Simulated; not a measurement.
# TiSi2: relaxation and properties, part 3 of 4

This session takes TiSi2 and sets out to relax cell and atoms, compute bands, density of states and charges and compare with the cell as listed.

DFT PBE, scalar-relativistic, plane waves, PAW. Earlier steps stand in the parts before.

### Step 4. Changed: symmetry.detect false

Input file input.yaml:

```yaml
crystal:
  lattice:
    - [0.0, 4.1351811258, 4.2795976052]
    - [2.4038689107, 0.0, 4.2795976052]
    - [2.4038689107, 4.1351811258, 0.0]
  atoms:
    - { symbol: Ti, position: [0.75, 0.75, 0.75] }
    - { symbol: Ti, position: [0.5, 0.5, 0.5] }
    - { symbol: Si, position: [0.0868244589, 0.4131755411, 0.0868244589] }
    - { symbol: Si, position: [0.4131755411, 0.0868244589, 0.4131755411] }
    - { symbol: Si, position: [0.1631755411, 0.8368244589, 0.1631755411] }
    - { symbol: Si, position: [0.8368244589, 0.1631755411, 0.8368244589] }
  symmetry: { detect: false }
basis:
  ecutwfc: 420
kpoints:
  mp_grid: { grid: [10, 10, 10] }
hamiltonian:
  xc: pbe
scf:
  occupations: { method: gaussian, width: 0.1 }
output:
  forces: true
  eigenvalues: true
  stress: true
```

Launch:

```console
> dft run input.yaml --threads 1 --pin off --max-ram 2560MiB --backend cpu --events-out ev --progress --plain --runs-dir out
```

What it wrote, shortened:

```text
Warning: RAYON_NUM_THREADS=1 ignored (pool sized by the plan → 1); use --threads N
[...]
Pseudopotentials: kind: paw
Pseudopotential: Ti, paw, valence charge 12, recommended cutoff 420 eV (normal), Ti.paw
Pseudopotential: Si, paw, valence charge 4, recommended cutoff 420 eV (normal), Si.paw
Functional definition: PBE
[...]
Crystal: 6 atoms, lattice volume = 85.082 Å³
[...]
  atom   3  Si    -0.00000021     0.00065610    -0.00000012
  atom   4  Si     0.00000025    -0.00065610    -0.00000016
  atom   5  Si     0.00000013    -0.00065581     0.00000013
  atom   6  Si    -0.00000008     0.00065590     0.00000028
[...]
--- Stress (GPa, compression-positive) ---
       -0.000329       0.000004       0.000000
        0.000004       0.007984      -0.000000
        0.000000      -0.000000      -0.013245
  P = ⅓ Tr σ = -0.0019 GPa (-0.019 kbar)
--- Band table (eV; the first three rows and the last of 504) ---
[... band rows left out ...]
[...]
```

Run time: 87 s. Hardware: 1 thread of Arm Neoverse V2, shared host; peak memory 1.1 GiB.

| run | ending | energy change | pressure (GPa) | gap (eV) | force (eV/Å) | cycles | time |
| --- | --- | --- | --- | --- | --- | --- | --- |
| step 3 | converged | 0 | 0.0 | 0.00 | 0.00 | - | 2.4 min |
| variant | converged | 0.0 meV/atom | 0.0 | 0.00 | 0.00 | 6 | 87 s |

With the changed use of symmetry the energy agrees within 0.5 meV/atom.

### Step 5. Bands, states and charges

Input file input.yaml:

```yaml
crystal:
  lattice:
    - [0.0, 4.1351811258, 4.2795976052]
    - [2.4038689107, 0.0, 4.2795976052]
    - [2.4038689107, 4.1351811258, 0.0]
  atoms:
    - { symbol: Ti, position: [0.75, 0.75, 0.75] }
    - { symbol: Ti, position: [0.5, 0.5, 0.5] }
    - { symbol: Si, position: [0.0868244589, 0.4131755411, 0.0868244589] }
    - { symbol: Si, position: [0.4131755411, 0.0868244589, 0.4131755411] }
    - { symbol: Si, position: [0.1631755411, 0.8368244589, 0.1631755411] }
    - { symbol: Si, position: [0.8368244589, 0.1631755411, 0.8368244589] }
basis:
  ecutwfc: 420
kpoints:
  mp_grid: { grid: [10, 10, 10] }
  band_path:
    path:
      - [[0.0, 0.0, 0.0], [0.5, 0.0, 0.5], [1.0, 0.5, 0.5], [0.5, 0.5, 0.0], [0.0, 0.0, 0.0], [0.0, 0.41336158, 0.41336158]]
      - [[1.0, 0.58663842, 0.58663842], [1.0, 0.5, 0.5]]
      - [[0.5, 0.0, 0.5], [0.5, 0.24439435, 0.74439435]]
      - [[0.5, 0.75560565, 0.25560565], [0.5, 0.5, 0.0]]
    npoints: 14
hamiltonian:
  xc: pbe
scf:
  occupations: { method: gaussian, width: 0.1 }
  n_extra_bands: 15
output:
  forces: true
  stress: true
  eigenvalues: true
  populations: true
  dos: { projected: true, de: 0.02, nscf_kmesh: { grid: [15, 15, 15] } }
  bader: true
```

Launch:

```console
> dft run input.yaml --threads 1 --pin off --max-ram 2560MiB --backend cpu --events-out ev --progress --plain --runs-dir out
```

What it wrote:

```text
Warning: RAYON_NUM_THREADS=1 ignored (pool sized by the plan → 1); use --threads N
scf.n_extra_bands = 15 over 20 filled bands (N_el = 40.0): the run solves 35 bands
[... 9 set-up lines as earlier in the session ...]
Crystal: 6 atoms, lattice volume = 85.082 Å³
Basis set: ecut = 420 eV, 1627 PW (Γ), exchange–correlation on 80×72×64 points (8 copies of the dense FFT grid, shifted against one another)
Bands: 35, of which v1, the nominal top of the filled ones, is band 20 counted from 1 (19 counted from 0)
[... 2 set-up lines as earlier in the session ...]
k-points: 171 of 1000
[... 8 set-up lines as earlier in the session ...]
SCF iter   1: F=—  HF=-7545.933134 eV  |F-HF|=—  |Δ(HF+E_count)|=         —  Δρ=4.06e-3  dr2=2.01e-2  ethr=1.77e-3  ⟨swp⟩=5.3  Hψ=27340  notcnv=0  defer=155
preconditioner: auto → Kerker (q_TF=auto, 2.406 Å⁻¹)  [metal: Δε(μ)=0.009 eV  Ē_g=8.315 eV  σ=0.100 eV  W_gap=0.05  n_scr=16 (ndim 8)  ℏωp=19.7 eV  f_vac=0.000  D(μ)=2.19/eV (n_scr^D=16)]
SCF iter   2: F=—  HF=-7545.931811 eV  |F-HF|=—  |Δ(HF+E_count)|=   1.32e-3  Δρ=2.25e-3  dr2=6.20e-3  ethr=5.02e-5  ⟨swp⟩=1.0  Hψ=7353  notcnv=0  defer=233
SCF iter   3: F=—  HF=-7545.931133 eV  |F-HF|=—  |Δ(HF+E_count)|=   6.78e-4  Δρ=2.76e-4  dr2=1.05e-4  ethr=1.55e-5  ⟨swp⟩=2.2  Hψ=5782  notcnv=0  defer=233
SCF iter   4: F=—  HF=-7545.931116 eV  |F-HF|=—  |Δ(HF+E_count)|=   1.73e-5  Δρ=6.36e-5  dr2=2.10e-6  ethr=2.61e-7  ⟨swp⟩=2.1  Hψ=6528  notcnv=0  defer=233
SCF iter   5: F=—  HF=-7545.931112 eV  |F-HF|=—  |Δ(HF+E_count)|=   3.77e-6  Δρ=1.34e-5  dr2=1.17e-7  ethr=5.25e-9  ⟨swp⟩=2.5  Hψ=7175  notcnv=0  defer=233
SCF iter   6: F=-7545.931112 eV  HF=-7545.931112 eV  |F-HF|=2.86e-10  |Δ(HF+E_count)|=   8.55e-9  Δρ=1.73e-6  dr2=1.83e-9  ethr=2.50e-10  ⟨swp⟩=7.7  Hψ=24987  notcnv=0
SCF 1 converged in 6 iterations: F = -7545.931112 eV  dr2 = 1.83e-9
NSCF: frozen V_eff on 116 k-points
NSCF: frozen V_eff on 512 k-points
SCF converged after 6 iterations
Free energy (F): -7545.931112 eV
Harris-Foulkes:  -7545.931112 eV  (|F-HF|=2.86e-10)
Internal energy: -7545.920099 eV  (E = F + TS)
E sigma→0 (E₀):  -7545.925606 eV
Entropy (-TS):   -0.011013 eV (-1.835 meV/atom)
Fermi energy:    12.432460 eV
--- Per-component energies (eV) ---
  E_band       = -221.718343
  E_kinetic    = 717.880309
  E_local      = -2040.638925  (includes V_loc(G=0)·N_el)
  E_nonlocal   = 116.814931
  E_hartree    = 888.353773
  E_xc         = -422.881523
  E_vxc        = -440.705111  (∫ρ·V_xc dr)
  E_paw        = -4145.981869  (= ΣΔE_a)
  E_vpaw       = -351.776218  (= ΣTr[D̂ρ^β])
  E_aug_tail   = 0.000258  (compensation charges beyond the density's cutoff)
  E_ewald      = -2659.467054
  E_smearing   = -0.011013  (= −TS)
  E_closure    = 0.000000  (closes the sum)
  Σ components = -7545.931112   (vs F -7545.931112, Δ=0.00e0)
--- Forces (eV/Å), atoms counted from 1 ---
  atom   1  Ti     0.00000000     0.00000000     0.00000000
  atom   2  Ti     0.00000000     0.00000000     0.00000000
  atom   3  Si     0.00000000     0.00066224     0.00000000
  atom   4  Si     0.00000000    -0.00066224     0.00000000
  atom   5  Si     0.00000000    -0.00066224     0.00000000
  atom   6  Si     0.00000000     0.00066224     0.00000000
  max |Σ_I F_I| component: 0.00e0 eV/Å
--- Stress (GPa, compression-positive) ---
       -0.000277       0.000000       0.000000
        0.000000       0.008044       0.000000
        0.000000       0.000000      -0.013191
  P = ⅓ Tr σ = -0.0018 GPa (-0.018 kbar)
--- Band table (eV; the first three rows and the last of 171) ---
  k-point 0: bands = ["-43.8465", "-43.8196", "-20.2251", "-20.2175", "-20.1414", "-20.1269", "-20.1097", "-20.1048", "-0.0735", "5.7536", "6.6800", "7.0995", "7.4800", "8.6717", "8.7029", "9.9301", "10.1950", "10.3740", "10.6565", "11.0702", "11.5260", "14.4710", "15.5008", "15.6832", "15.8231", "15.8244", "16.1004", "16.1162", "16.1935", "16.4697", "16.5929", "16.9397", "17.1769", "19.2906", "19.3216"]
  k-point 1: bands = ["-43.8460", "-43.8201", "-20.2249", "-20.2170", "-20.1439", "-20.1269", "-20.1095", "-20.1047", "0.0306", "5.6114", "6.2214", "6.9898", "7.7603", "8.6458", "8.9214", "9.8728", "10.1128", "10.3428", "11.0539", "11.1093", "11.5028", "14.3715", "15.4435", "15.5091", "15.7418", "15.8082", "15.9474", "16.0841", "16.2380", "16.7346", "16.9475", "17.1637", "17.4363", "19.3593", "19.6518"]
  k-point 2: bands = ["-43.8446", "-43.8215", "-20.2261", "-20.2137", "-20.1510", "-20.1266", "-20.1094", "-20.1038", "0.3370", "5.2691", "5.4228", "6.8899", "7.7759", "8.5587", "9.4181", "9.5251", "10.5141", "10.6352", "11.2795", "11.3122", "11.7418", "14.0792", "15.1598", "15.2438", "15.4102", "15.4975", "15.9620", "16.3811", "16.4915", "17.0760", "17.5454", "18.0169", "18.1461", "19.5244", "19.7198"]
  k-point 170: bands = ["-43.8329", "-43.8329", "-20.1925", "-20.1925", "-20.1693", "-20.1693", "-20.1060", "-20.1060", "1.8400", "1.8400", "7.4613", "7.4613", "7.5731", "7.5731", "9.5140", "9.5140", "10.8673", "10.8673", "11.4742", "11.4742", "13.1923", "13.1923", "15.6105", "15.6105", "15.8193", "15.8193", "15.9424", "15.9424", "16.0769", "16.0769", "16.9155", "16.9155", "18.5670", "18.5670", "19.8046"]
--- Löwdin populations: 6 sites ---
  site symbol       q [e]
     0     Ti     11.5967
     1     Ti     11.5967
     2     Si      4.0933
     3     Si      4.0933
     4     Si      4.0933
     5     Si      4.0933
  spilling = 0.010830 (of n_electrons = 40.000000)
--- Bader charges: 6 sites ---
  site symbol  charge [e]  shift [e]
     0     Ti      1.1528     0.0059
     1     Ti      1.1528     0.0059
     2     Si     -0.5765     0.0030
     3     Si     -0.5763     0.0030
     4     Si     -0.5763     0.0030
     5     Si     -0.5764     0.0030
  estimated error of the sums over rays = 9.8e-4 e
```

Wall time 2.4 min (1 thread of Arm Neoverse V2, shared host); peak memory 1 GiB.

Site by site:

| atom | Löwdin electrons | Bader charge (e) | Bader volume (Å³) |
| --- | --- | --- | --- |
| Ti1 | 11.60 | +1.15 | 10.2 |
| Ti2 | 11.60 | +1.15 | 10.2 |
| Si3 | 4.09 | -0.58 | 16.2 |
| Si4 | 4.09 | -0.58 | 16.2 |
| Si5 | 4.09 | -0.58 | 16.2 |
| Si6 | 4.09 | -0.58 | 16.2 |

The Löwdin counts miss 0.43 of the 40 electrons, which the atomic orbitals do not span, so they are no charges.

From bands.tsv, the levels nearest the Fermi level at the path's corners, in eV from the Fermi level:

| point | band 17 | band 18 | band 19 | band 20 | band 21 | band 22 | band 23 | band 24 |
| --- | --- | --- | --- | --- | --- | --- | --- | --- |
| Γ | -2.24 | -2.06 | -1.78 | -1.36 | -0.91 | 2.04 | 3.07 | 3.25 |
| Y | -2.33 | -2.33 | -0.85 | -0.85 | 1.26 | 1.26 | 3.22 | 3.22 |
| T | -1.14 | -1.14 | -0.64 | -0.64 | 0.86 | 0.86 | 2.25 | 2.25 |
| Z | -1.56 | -1.56 | -0.96 | -0.96 | 0.76 | 0.76 | 3.18 | 3.18 |
| Γ | -2.24 | -2.06 | -1.78 | -1.36 | -0.91 | 2.04 | 3.07 | 3.25 |
| Σ0 | -1.33 | -0.42 | 0.06 | 0.11 | 0.75 | 0.94 | 1.76 | 2.49 |
| U0 | -1.33 | -0.42 | 0.06 | 0.11 | 0.75 | 0.94 | 1.76 | 2.49 |
| T | -1.14 | -1.14 | -0.64 | -0.64 | 0.86 | 0.86 | 2.25 | 2.25 |
| Y | -2.33 | -2.33 | -0.85 | -0.85 | 1.26 | 1.26 | 3.22 | 3.22 |
| C0 | -1.67 | -1.67 | -1.38 | -1.38 | 1.38 | 1.38 | 2.10 | 2.10 |
| A0 | -1.67 | -1.67 | -1.38 | -1.38 | 1.38 | 1.38 | 2.10 | 2.10 |
| Z | -1.56 | -1.56 | -0.96 | -0.96 | 0.76 | 0.76 | 3.18 | 3.18 |

Counts of states by energy window (eV from the Fermi level), total and by projection:

| from | to | total | Ti 3d | Si 3s | Si 3p |
| --- | --- | --- | --- | --- | --- |
| -8 | -7 | 1.42 | 0.17 | 0.66 | 0.51 |
| -7 | -6 | 1.31 | 0.16 | 0.61 | 0.46 |
| -6 | -5 | 1.32 | 0.16 | 0.45 | 0.61 |
| -5 | -4 | 2.03 | 0.28 | 0.27 | 1.32 |
| -4 | -3 | 2.30 | 0.40 | 0.32 | 1.41 |
| -3 | -2 | 3.35 | 0.86 | 0.30 | 2.01 |
| -2 | -1 | 4.63 | 2.07 | 0.19 | 2.14 |
| -1 | 0 | 3.36 | 2.14 | 0.10 | 0.97 |
| 0 | 1 | 2.09 | 1.48 | 0.06 | 0.44 |
| 1 | 2 | 2.70 | 1.86 | 0.18 | 0.49 |
| 2 | 3 | 5.82 | 3.80 | 0.58 | 1.09 |
| 3 | 4 | 4.91 | 2.49 | 0.65 | 1.05 |
| 4 | 5 | 4.56 | 1.60 | 0.45 | 1.58 |
| 5 | 6 | 3.27 | 0.78 | 0.22 | 1.45 |

A further 20 or so states lie below the table's range.

(Continued in part 4 of 4.)
